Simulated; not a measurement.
Relaxation of a periodic cell of 23 atoms, AlSi6O16 (host SiO2, host structure I4/mmm, dopant Al, one Si atom removed), to a largest force component of 0.03 eV/Å in at most 60 steps.

Theory: DFT PBEsol, scalar-relativistic, plane waves, PAW. Settings: PAW set soft_1, cutoff 420 eV, k mesh 2x2x1, gaussian smearing 0.02 eV, spin collinear.

```xyz
23
Lattice="-6.5170 6.5170 2.6240 6.5170 -6.5170 2.6240 6.5170 6.5170 -2.6240" Properties=species:S:1:pos:R:3
Si 4.977 2.701 -0.013
Si 3.778 -1.560 2.604
Al 2.718 7.994 -0.002
Si -1.551 3.739 2.633
Si 8.072 2.731 -0.072
Si 1.541 3.796 2.642
Si 3.777 1.568 2.623
O -1.839 8.357 1.294
O 4.630 -1.846 1.335
O 8.387 1.909 1.334
O 1.905 4.685 1.326
O 8.355 -1.864 1.295
O 1.831 8.353 1.289
O -1.806 4.671 1.294
O 4.639 1.830 1.312
O 6.494 3.150 0.008
O 3.375 0.005 2.602
O 3.211 6.586 -0.004
O -0.022 3.331 2.651
O 4.072 4.105 0.025
O 2.409 -2.447 2.643
O -2.399 2.417 2.631
O 2.395 2.429 2.626
```

**Question.** Where does it end, and by what steps?

**Answer.** It converged. Limits of this set-up: coarse k mesh, PAW files made for another functional, a small cell, in which the defect meets its images. After 17 steps the energy has fallen by 2.945 eV; O18 moved furthest, 0.90 Å. The start is strongly strained (largest force component 11 eV/Å).

```json
{"step": "0", "energy less start (eV)": "0.0000", "largest force component (eV/Å)": "11.398", "accepted": "yes"}
{"step": "1", "energy less start (eV)": "-1.4850", "largest force component (eV/Å)": "5.693", "accepted": "yes"}
{"step": "2", "energy less start (eV)": "-2.4123", "largest force component (eV/Å)": "1.908", "accepted": "yes"}
{"step": "3", "energy less start (eV)": "-2.6113", "largest force component (eV/Å)": "0.815", "accepted": "yes"}
{"step": "4", "energy less start (eV)": "-2.7135", "largest force component (eV/Å)": "0.227", "accepted": "yes"}
{"step": "5", "energy less start (eV)": "-2.7698", "largest force component (eV/Å)": "0.150", "accepted": "yes"}
{"step": "6", "energy less start (eV)": "-2.8217", "largest force component (eV/Å)": "0.230", "accepted": "yes"}
{"step": "7", "energy less start (eV)": "-2.8763", "largest force component (eV/Å)": "0.159", "accepted": "yes"}
{"step": "8", "energy less start (eV)": "-2.8615", "largest force component (eV/Å)": "0.337", "accepted": "no"}
{"step": "9", "energy less start (eV)": "-2.8965", "largest force component (eV/Å)": "0.110", "accepted": "yes"}
{"step": "10", "energy less start (eV)": "-2.9048", "largest force component (eV/Å)": "0.158", "accepted": "yes"}
{"step": "11", "energy less start (eV)": "-2.8949", "largest force component (eV/Å)": "0.236", "accepted": "no"}
{"step": "12", "energy less start (eV)": "-2.9173", "largest force component (eV/Å)": "0.110", "accepted": "yes"}
{"step": "13", "energy less start (eV)": "-2.9278", "largest force component (eV/Å)": "0.064", "accepted": "yes"}
{"step": "14", "energy less start (eV)": "-2.9386", "largest force component (eV/Å)": "0.049", "accepted": "yes"}
{"step": "15", "energy less start (eV)": "-2.9428", "largest force component (eV/Å)": "0.093", "accepted": "yes"}
{"step": "16", "energy less start (eV)": "-2.9447", "largest force component (eV/Å)": "0.042", "accepted": "yes"}
{"step": "17", "energy less start (eV)": "-2.9448", "largest force component (eV/Å)": "0.020", "accepted": "yes"}
```

```xyz
23
Lattice="-6.5170 6.5170 2.6240 6.5170 -6.5170 2.6240 6.5170 6.5170 -2.6240" Properties=species:S:1:pos:R:3
Si 4.837 2.772 0.194
Si 3.676 -1.601 2.475
Al 2.872 7.924 -0.087
Si -1.534 3.774 2.506
Si 7.982 2.690 -0.109
Si 1.695 3.876 2.773
Si 3.663 1.534 2.808
O -2.201 8.311 1.642
O 4.429 -1.758 1.052
O 8.355 1.840 1.212
O 2.326 4.853 1.600
O 8.616 -1.886 1.597
O 1.832 8.236 1.275
O -1.876 4.425 1.055
O 4.670 2.047 1.636
O 6.400 3.097 -0.069
O 3.326 -0.028 2.660
O 3.434 6.304 -0.827
O 0.094 3.771 2.651
O 3.966 4.214 0.212
O 2.277 -2.418 2.466
O -2.160 2.299 2.642
O 2.272 2.366 2.712
```

Time of the run: 3.3 min on 2 threads of Arm Neoverse V2, on a shared host, peak memory 1 GiB.
